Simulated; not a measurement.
# Sr3Ti2O7: a relaxation, part 2 of 2

The task: find the equilibrium cell of Sr3Ti2O7.

DFT r2SCAN+U, scalar-relativistic, plane waves, PAW. Earlier steps stand in the parts before.

### 4 Relaxing cell and atoms

Contents of input.yaml:

```yaml
crystal:
  lattice:
    - [-1.9566746346, 1.9566746346, 10.1913997858]
    - [1.9566746346, -1.9566746346, 10.1913997858]
    - [1.9566746346, 1.9566746346, -10.1913997858]
  atoms:
    - { symbol: Sr, position: [0.5, 0.5, 0.0] }
    - { symbol: Sr, position: [0.3151165712, 0.3151165712, 0.0] }
    - { symbol: Sr, position: [0.6848834288, 0.6848834288, 0.0] }
    - { symbol: Ti, position: [0.0975371479, 0.0975371479, 0.0] }
    - { symbol: Ti, position: [0.9024628521, 0.9024628521, 0.0] }
    - { symbol: O, position: [0.0, 0.0, 0.0] }
    - { symbol: O, position: [0.1938113152, 0.1938113152, 0.0] }
    - { symbol: O, position: [0.8061886848, 0.8061886848, 0.0] }
    - { symbol: O, position: [0.5962286543, 0.0962286543, 0.5] }
    - { symbol: O, position: [0.0962286543, 0.5962286543, 0.5] }
    - { symbol: O, position: [0.4037713457, 0.9037713457, 0.5] }
    - { symbol: O, position: [0.9037713457, 0.4037713457, 0.5] }
basis:
  ecutwfc: 500
kpoints:
  mp_grid: { grid: [8, 8, 8] }
hamiltonian:
  xc: r2scan
  hubbard: { sites: [{ species: Ti, l: d, u_eff: 4.0 }] }
scf:
  occupations: { method: gaussian, width: 0.02 }
output:
  forces: true
  stress: true
  eigenvalues: true
  write_density: true
  write_potential: true
  elf: true
  volumetric_format: npy
relax:
  adjacent_minimum: "off"
  f_tol: 0.005
  max_steps: 80
  cell: { stress_tol: 0.05 }
```

On the command line:

```bash
dft run input.yaml --threads 2 --pin off --max-ram 5120MiB --backend cpu --events-out ev --progress --plain --runs-dir out
```

Output:

```text
Warning: RAYON_NUM_THREADS=2 ignored (pool sized by the plan → 2); use --threads N
basis.fft_grid_basis auto: the FFT boxes are laid along the combinations [[1, -1, 0], [0, 1, 0], [1, 0, 1]] of the cell's own vectors, 5.534, 10.560 and 3.913 Å long. The dense box has 45×80×30 points. Along the cell's own vectors, as sized, it would have 80×80×80, 4.74 times as many. Of the 16 symmetry operations that the crystal satisfies within crystal.symmetry.tolerance (time reversal apart; of a slab, those that keep its plane) the dense box along the cell's own vectors carries 16, and the one as laid loses 14 of those. basis.fft_grid_basis: typed keeps the cell's own vectors: state it where this run's energies or levels are differenced outside the engine with another run's, or held beside a run that keeps those vectors. Those combinations have planes normal to reciprocal vector 3, as the cell's own vectors have. Each planar average written beside output.write_density, output.write_potential has a row for each plane of the box: 30. The volumetric files lie along those combinations, not along the cell's own vectors: a cube or XSF file states them, and fields.json those of NumPy files.
Sr: projections on atomic orbitals take those of the free atom [Ar 3d10] 4s2 4p6 5s2, of charge +0.00 (hamiltonian.pseudopotentials.projection_atoms); the dataset's partial waves leave at most 2.8e-6 of an orbital's norm unspanned inside its sphere
Ti: projections on atomic orbitals take those of the free atom [Ne] 3s2 3p6 3d2 4s2, of charge +0.00 (hamiltonian.pseudopotentials.projection_atoms); the dataset's partial waves leave at most 4.1e-7 of an orbital's norm unspanned inside its sphere
O: projections on atomic orbitals take those of the free atom [He] 2s2 2p4, of charge +0.00 (hamiltonian.pseudopotentials.projection_atoms); the dataset's partial waves leave at most 1.9e-8 of an orbital's norm unspanned inside its sphere
Engine: dft, x86_64-unknown-linux-gnu
Pseudopotentials: kind: paw
Pseudopotential: Sr, paw, valence charge 10, recommended cutoff 500 eV (meta_gga), Sr.paw
Pseudopotential: Ti, paw, valence charge 12, recommended cutoff 500 eV (meta_gga), Ti.paw
Pseudopotential: O, paw, valence charge 6, recommended cutoff 500 eV (meta_gga), O.paw
Functional definition: r2SCAN
  parameter k0 = 0.174
  parameter k1 = 0.065
  parameter a1 = 4.9479
  exchange = r2scan_x(k0 = k0, k1 = k1, a1 = a1)
  correlation = r2scan_c
Crystal: 12 atoms, lattice volume = 156.074 Å³
Basis set: ecut = 500 eV, 3925 PW (Γ), FFT grids on a1−a2, a2, a1+a3, exchange–correlation on 180×320×120 points (64 copies of the dense FFT grid, shifted against one another)
Bands: 60, of which v1, the nominal top of the filled ones, is band 48 counted from 1 (47 counted from 0)
Symmetry: 16 space group operations
Space group: I4/mmm (ITA 139), of the structure as read, at distance tolerance 5.4e-5 Å
k-points: 59 of 512
Non-local potential: Sr, projectors of the file, l = 0: 3, l = 1: 2, l = 2: 2
Non-local potential: Ti, projectors of the file, l = 0: 3, l = 1: 2, l = 2: 3, l = 3: 1
Non-local potential: O, projectors of the file, l = 0: 2, l = 1: 2, l = 2: 1
PAW form: soft (Blöchl's): semilocal exchange-correlation on the pseudo side does not see the compensation charge
PAW frozen core: Sr, regenerated for the run's functional (the file was generated under x = pbe(κ = 0.804, μ = 0.2195149727645171), c = pbe(β = 0.06672455060314922))
PAW frozen core: Ti, regenerated for the run's functional (the file was generated under x = pbe(κ = 0.804, μ = 0.2195149727645171), c = pbe(β = 0.06672455060314922))
PAW frozen core: O, regenerated for the run's functional (the file was generated under x = pbe(κ = 0.804, μ = 0.2195149727645171), c = pbe(β = 0.06672455060314922))
PAW one-centre angular grid: Sr, 302 points (default); XC on 160 Gauss nodes
PAW one-centre angular grid: Ti, 590 points (default); XC on 160 Gauss nodes
PAW one-centre angular grid: O, 302 points (default); XC on 160 Gauss nodes
Initial density: superposition of atomic densities (chi_scale 0.1, normalization cell, long waves of neutral atoms under a Hubbard term (reshape's long-wave potential 0.81 eV rms, cloud 2.61 Å wide))
Initial wavefunctions: pseudopotential atomic-orbital guess
Functional: x = r2scan, c = r2scan; τ floored in thin density (d = 2e-4 eV/Å³)
SCF iter   1: F=—  HF=-19670.370345 eV  |F-HF|=—  |Δ(HF+E_count)|=         —  Δρ=6.61e-2  dr2=8.66e0  dr2_τ=9.23e-1  ethr=3.10e-3  ⟨swp⟩=8.8  Hψ=17826  notcnv=0  defer=6
preconditioner: auto → Resta (q_TF=auto, 2.516 Å⁻¹)  ε∞=4.0  [insulator: Δε(μ)=4.180 eV  Ē_g=14.758 eV  σ=0.020 eV  W_gap=1.00  n_scr=44 (ndim 8)  ℏωp=25.6 eV  f_vac=0.000  D(μ)=0.00/eV (n_scr^D=0)  ε∞_Penn≈4.0]
SCF iter   2: F=—  HF=-19669.804780 eV  |F-HF|=—  |Δ(HF+E_count)|=   5.66e-1  Δρ=3.35e-2  dr2=1.32e0  dr2_τ=1.91e-1  ethr=3.10e-3  ⟨swp⟩=4.2  Hψ=7834  notcnv=0  defer=358
SCF iter   3: F=—  HF=-19669.919551 eV  |F-HF|=—  |Δ(HF+E_count)|=   1.15e-1  Δρ=1.35e-2  dr2=2.73e-1  dr2_τ=2.75e-2  ethr=1.38e-3  ⟨swp⟩=2.6  Hψ=5151  notcnv=0  defer=358
SCF iter   4: F=—  HF=-19669.969681 eV  |F-HF|=—  |Δ(HF+E_count)|=   5.01e-2  Δρ=5.95e-3  dr2=4.12e-2  dr2_τ=6.79e-3  ethr=2.85e-4  ⟨swp⟩=2.8  Hψ=6503  notcnv=0  defer=350
SCF iter   5: F=—  HF=-19669.974130 eV  |F-HF|=—  |Δ(HF+E_count)|=   4.45e-3  Δρ=1.76e-3  dr2=4.74e-3  dr2_τ=4.34e-4  ethr=4.30e-5  ⟨swp⟩=3.4  Hψ=5330  notcnv=0  defer=332
SCF iter   6: F=—  HF=-19669.974621 eV  |F-HF|=—  |Δ(HF+E_count)|=   4.91e-4  Δρ=9.58e-4  dr2=1.29e-3  dr2_τ=1.65e-4  ethr=4.93e-6  ⟨swp⟩=2.1  Hψ=5601  notcnv=0  defer=330
SCF iter   7: F=—  HF=-19669.974420 eV  |F-HF|=—  |Δ(HF+E_count)|=   2.02e-4  Δρ=2.31e-4  dr2=9.37e-5  dr2_τ=8.54e-6  ethr=1.34e-6  ⟨swp⟩=2.1  Hψ=5245  notcnv=0  defer=324
SCF iter   8: F=—  HF=-19669.974170 eV  |F-HF|=—  |Δ(HF+E_count)|=   2.49e-4  Δρ=8.33e-5  dr2=1.10e-5  dr2_τ=9.88e-7  ethr=9.76e-8  ⟨swp⟩=2.3  Hψ=5771  notcnv=0  defer=324
SCF iter   9: F=—  HF=-19669.974171 eV  |F-HF|=—  |Δ(HF+E_count)|=   5.67e-7  Δρ=3.01e-5  dr2=1.43e-6  dr2_τ=1.51e-7  ethr=1.14e-8  ⟨swp⟩=2.0  Hψ=5176  notcnv=0  defer=324
SCF iter  10: F=—  HF=-19669.974171 eV  |F-HF|=—  |Δ(HF+E_count)|=   1.06e-7  Δρ=9.68e-6  dr2=1.35e-7  dr2_τ=2.08e-8  ethr=1.49e-9  ⟨swp⟩=2.0  Hψ=5163  notcnv=0  defer=324
SCF iter  11: F=-19669.974171 eV  HF=-19669.974171 eV  |F-HF|=4.02e-9  |Δ(HF+E_count)|=   9.25e-9  Δρ=3.26e-6  dr2=1.41e-8  dr2_τ=8.05e-10  ethr=1.04e-10  ⟨swp⟩=20.9  Hψ=28622  notcnv=0
SCF 1 converged in 11 iterations: F = -19669.974171 eV  dr2 = 1.41e-8
relax step   1: F+E_penalty+E_count = -19669.97417058 eV  Δ(F+E_penalty+E_count) = +0.000e0 eV  max|allowed force component| = 1.388e-2 eV/Å  Δτ_max = 0.0000 Å  P = -0.108 GPa  Ω = 156.074 Å³  (11 SCF iters, dr2 threshold 1.00e-7 eV, accepted)
[... 12 lines left out ...]
relax step   2: F+E_penalty+E_count = -19669.97425482 eV  Δ(F+E_penalty+E_count) = -8.424e-5 eV  max|allowed force component| = 2.398e-2 eV/Å  Δτ_max = 0.0021 Å  P = +0.020 GPa  Ω = 155.958 Å³  energy of the carried Pulay correction = +4.698e-5 eV  (6 SCF iters, dr2 threshold 5.91e-8 eV, accepted)
[... 10 lines left out ...]
relax step   3: F+E_penalty+E_count = -19669.97431327 eV  Δ(F+E_penalty+E_count) = -5.845e-5 eV  max|allowed force component| = 1.046e-2 eV/Å  Δτ_max = 0.0023 Å  P = +0.030 GPa  Ω = 155.960 Å³  energy of the carried Pulay correction = +4.601e-5 eV  (6 SCF iters, dr2 threshold 3.59e-8 eV, accepted)
[... 8 lines left out ...]
relax step   4: F+E_penalty+E_count = -19669.97431954 eV  Δ(F+E_penalty+E_count) = -6.263e-6 eV  max|allowed force component| = 1.326e-3 eV/Å  Δτ_max = 0.0004 Å  P = +0.004 GPa  Ω = 155.977 Å³  energy of the carried Pulay correction = +3.908e-5 eV  (4 SCF iters, dr2 threshold 1.19e-8 eV, accepted)
[... 9 lines left out ...]
relax step   5: F+E_penalty+E_count = -19669.97427782 eV  Δ(F+E_penalty+E_count) = +4.172e-5 eV  max|allowed force component| = 1.347e-3 eV/Å  Δτ_max = 0.0000 Å  P = +0.004 GPa  Ω = 155.977 Å³  stress off target by 2.86e-2 GPa  SCF on the basis re-selected at this cell (its energy is not comparable with the rows above)  (5 SCF iters)
basis re-selected at this cell: Δ(F+E_penalty+E_count) = +4.172e-5 eV, ΔP = +0.000 GPa vs the last step (what re-selecting the basis moved, of the pressure what is left beyond the Pulay correction that the steps carried, after the strain that the cell walked since its last selection, with what the two solves' SCF thresholds leave and, on support functions, any second-order correction that the steps lacked; it is no measure of the basis error at this ecutwfc). This SCF's stress stands 2.86e-2 GPa from its target on what of the cell is left free (relax.cell.stress_tol is 5.00e-2 GPa) and its largest allowed force component is 1.35e-3 eV/Å (relax.f_tol is 5.00e-3 eV/Å): within both
SCF converged after 5 iterations
Free energy (F): -19669.974278 eV
Harris-Foulkes:  -19669.974278 eV  (|F-HF|=2.18e-11)
Internal energy: -19669.974278 eV  (E = F + TS)
E sigma→0 (E₀):  -19669.974278 eV
Fermi energy:    10.511266 eV
--- Per-component energies (eV) ---
  E_band       = -590.805522
  E_kinetic    = 2526.458633
  E_local      = -6419.744317  (includes V_loc(G=0)·N_el)
  E_nonlocal   = 934.803314
  E_hartree    = 2277.483658
  E_xc         = -1202.930695
  E_vxc        = -1555.911277  (∫ρ·V_xc dr)
  E_hubbard    = 6.548436  (on-site DFT+U / exact-exchange correction)
  E_vhub       = 4.560908  (the Hubbard potential's part of the band-sum identity)
  E_paw        = -11372.352467  (= ΣΔE_a)
  E_vpaw       = -730.638371  (= ΣTr[D̂ρ^β])
  E_aug_tail   = 0.007748  (compensation charges beyond the density's cutoff)
  E_vtau       = 94.690115  (kinetic-family band-sum trace: ∫τ·v_τ [+ j·A + Jᵃ·Aᵃ] dr)
  E_ewald      = -6419.079977
  E_core_change = -1.168610  (= ΣΔE_core)
  E_smearing   = -0.000000  (= −TS)
  E_closure    = -0.000000  (closes the sum)
  Σ components = -19669.974278   (vs F -19669.974278, Δ=0.00e0)
--- Forces (eV/Å), atoms counted from 1 ---
  atom   1  Sr     0.00000000    -0.00000000    -0.00000000
  atom   2  Sr    -0.00000000    -0.00000000     0.00134669
  atom   3  Sr     0.00000000    -0.00000000    -0.00134669
  atom   4  Ti    -0.00000000     0.00000000    -0.00045265
  atom   5  Ti    -0.00000000     0.00000000     0.00045265
  atom   6  O     -0.00000000     0.00000000    -0.00000000
  atom   7  O      0.00000000     0.00000000     0.00134397
  atom   8  O      0.00000000     0.00000000    -0.00134397
  atom   9  O      0.00000000     0.00000000     0.00062634
  atom  10  O      0.00000000     0.00000000     0.00062634
  atom  11  O      0.00000000     0.00000000    -0.00062634
  atom  12  O      0.00000000     0.00000000    -0.00062634
  max |Σ_I F_I| component: 1.57e-18 eV/Å
--- Stress (GPa, compression-positive) ---
       -0.007675       0.000000       0.000000
        0.000000      -0.007675       0.000000
        0.000000      -0.000000       0.028648
  P = ⅓ Tr σ = 0.0044 GPa (0.044 kbar)
--- Band table (eV; the first three rows and the last of 59) ---
  k-point 0: bands = ["-50.5666", "-50.5658", "-25.7204", "-25.7204", "-25.7193", "-25.7193", "-25.6840", "-25.6527", "-24.6418", "-24.5715", "-24.5277", "-9.5314", "-9.3782", "-8.3641", "-8.3496", "-8.1136", "-7.7390", "-7.6751", "-6.0121", "-6.0121", "-5.9934", "-5.9934", "-5.8859", "-5.8788", "-5.8788", "-5.5830", "-5.4558", "5.4982", "6.0895", "6.0895", "6.0907", "6.0907", "6.4365", "6.4984", "7.1654", "7.1767", "7.4949", "7.4949", "7.5135", "7.7236", "7.7236", "8.0251", "8.0251", "8.3867", "8.3867", "8.7076", "8.7076", "8.7294", "11.9605", "12.0243", "12.3666", "12.3666", "13.2596", "13.2596", "13.5446", "13.5538", "13.9924", "14.4303", "14.5993", "15.3396"]
[... 3 lines left out ...]
Occupation matrices written to <dir>
--- Relaxed structure (4 steps of the walk, 4 accepted, 1 SCFs on fresh bases) ---
  F+E_penalty+E_count = -19669.97427782 eV   max|allowed force component| = 1.347e-3 eV/Å   (the final SCF, on the basis selected at the relaxed cell)
  cell:  # Å, volume = 155.9772 Å³
    - [-1.9559109084165, 1.9559109084165, 10.193023600787242]
    - [1.9559109084165, -1.9559109084165, 10.193023600787242]
    - [1.9559109084165, 1.9559109084165, -10.193023600787242]
  atoms:
    - { symbol: Sr, position: [0.5, 0.5, 1.2104020062992195e-35] }
    - { symbol: Sr, position: [0.3151308313268404, 0.3151308313268404, -2.094955740110464e-35] }
    - { symbol: Sr, position: [0.6848691686731596, 0.6848691686731596, -2.9994263826001583e-36] }
    - { symbol: Ti, position: [0.09756269442339949, 0.09756269442339949, 4.587234216618893e-36] }
    - { symbol: Ti, position: [0.9024373055766003, 0.9024373055766003, 1.3853497656708105e-35] }
    - { symbol: O, position: [-3.989401095309394e-21, -3.989401095309389e-21, -6.808627798276084e-37] }
    - { symbol: O, position: [0.19379503803378184, 0.19379503803378184, 8.301907566576749e-36] }
    - { symbol: O, position: [0.806204961966218, 0.806204961966218, 1.7924690447837727e-35] }
    - { symbol: O, position: [0.596303995119079, 0.0963039951190789, 0.5] }
    - { symbol: O, position: [0.0963039951190789, 0.596303995119079, 0.5] }
    - { symbol: O, position: [0.40369600488092117, 0.903696004880921, 0.5] }
    - { symbol: O, position: [0.903696004880921, 0.40369600488092117, 0.5] }
```

It took 99 s on 2 threads of Intel Xeon 6975P-C (Granite Rapids), shared host; peak memory 1.8 GiB.

Relaxation path:

| step | energy from step 1 (eV/cell) | largest force component (eV/Å) | pressure (GPa) | volume (Å³) |
| --- | --- | --- | --- | --- |
| 1 | 0.0000 | 0.0139 | -0.11 | 156.07 |
| 2 | -0.0001 | 0.0240 | 0.02 | 155.96 |
| 3 | -0.0001 | 0.0105 | 0.03 | 155.96 |
| 4 | -0.0001 | 0.0013 | 0.00 | 155.98 |
| 5 | -0.0001 | 0.0013 | 0.00 | 155.98 |

Step 1 is the start. Step 5 repeats the geometry before it on a plane-wave basis chosen anew for that cell, so its energy need not be comparable with the rows above.

Lengths and angles in the start's conventional setting:

|  | before | after | change |
| --- | --- | --- | --- |
| a (Å) | 3.913 | 3.912 | 0.0 % |
| b (Å) | 3.913 | 3.912 | 0.0 % |
| c (Å) | 20.383 | 20.386 | 0.0 % |
| volume (Å³/atom) | 13.01 | 13.00 | -0.1 % |
| shortest distance (Å) | 1.957 | 1.956 | 0.0 % |
| space group (0.01 Å) | I4/mmm | I4/mmm | same |

The run keeps the 16 symmetry operations of the start, so it could not have lowered the symmetry.

The maps below are laid out on this run's own conventional cell (a, b, c = 3.912, 3.912, 20.386 Å).

Density in a lattice plane of the grid's cell (edges 3.91 and 20.39 Å, at 0.000 of the third edge), which holds Sr and Ti and O.

Values in e/Å³, 12 rows by 6 columns:
```
8.54 2.01 1.40 6.11 1.41 2.00
2.73 0.69 0.10 0.07 0.10 0.69
0.26 0.13 0.03 0.02 0.03 0.13
2.52 1.59 0.13 0.07 0.13 1.59
0.04 0.10 1.27 6.11 1.26 0.10
0.99 2.11 0.14 0.03 0.14 2.11
0.04 0.10 1.26 6.11 1.27 0.10
2.52 1.59 0.13 0.07 0.13 1.59
0.26 0.13 0.03 0.02 0.03 0.13
2.73 0.69 0.10 0.07 0.10 0.69
8.54 2.00 1.41 6.11 1.40 2.01
7.59 1.65 0.11 0.03 0.11 1.65
```
Columns run along the first of these edges and rows up along the second, over one cell in 6 and 12 even steps from the bottom left corner. Atoms in the plane (fractional): Sr at (0.00, 0.50), Sr at (0.00, 0.32), Sr at (0.00, 0.68), Ti at (0.00, 0.10), Ti at (0.00, 0.90), O at (0.00, 0.00), O at (0.00, 0.19), O at (0.00, 0.81), O at (0.50, 0.60), O at (0.50, 0.10), O at (0.50, 0.40), O at (0.50, 0.90).

ELF in the same plane.

Ten even steps from ' ' (0.00) to '@' (0.87):
```
::..--##--..
  **%%--%%**
++--..++..--
==@@--  --@@
..          
--@@..  ..@@
@@##..++..##
  ::@@--@@::
%%::--##--::
  @@::  ::@@
%%::--##--::
  ::@@--@@::
@@##..++..##
--@@..  ..@@
..          
==@@--  --@@
++--..++..--
  **%%--%%**
::..--##--..
::@@::  ::@@
```
Columns run along the first of these edges and rows up along the second, over one cell in 6 and 20 even steps from the bottom left corner. Atoms in the plane (fractional): Sr at (0.00, 0.50), Sr at (0.00, 0.32), Sr at (0.00, 0.68), Ti at (0.00, 0.10), Ti at (0.00, 0.90), O at (0.00, 0.00), O at (0.00, 0.19), O at (0.00, 0.81), O at (0.50, 0.60), O at (0.50, 0.10), O at (0.50, 0.40), O at (0.50, 0.90).

Both are smooth fields of the valence electrons: close to the nuclei they are not physical.

Maxima of ELF outside the ion cores: 0.84 in the shell around O, 0.6 Å from O.

### 5 Summary of results

The summary covers parts 1 to 2. Changes of volume or cell count from the first structure of part 1.

```
                   quantity                                                                       value
relaxed cell (conventional)  a = 3.912 Å, b = 3.912 Å, c = 20.386 Å, α = 90.00°, β = 90.00°, γ = 90.00°
       space group (0.01 Å)                                                            I4/mmm (No. 139)
                     volume                                                               13.00 Å³/atom
            gap on the mesh                                                                     2.90 eV
```

In words: The cell grew by 0.6 % in volume on relaxing.
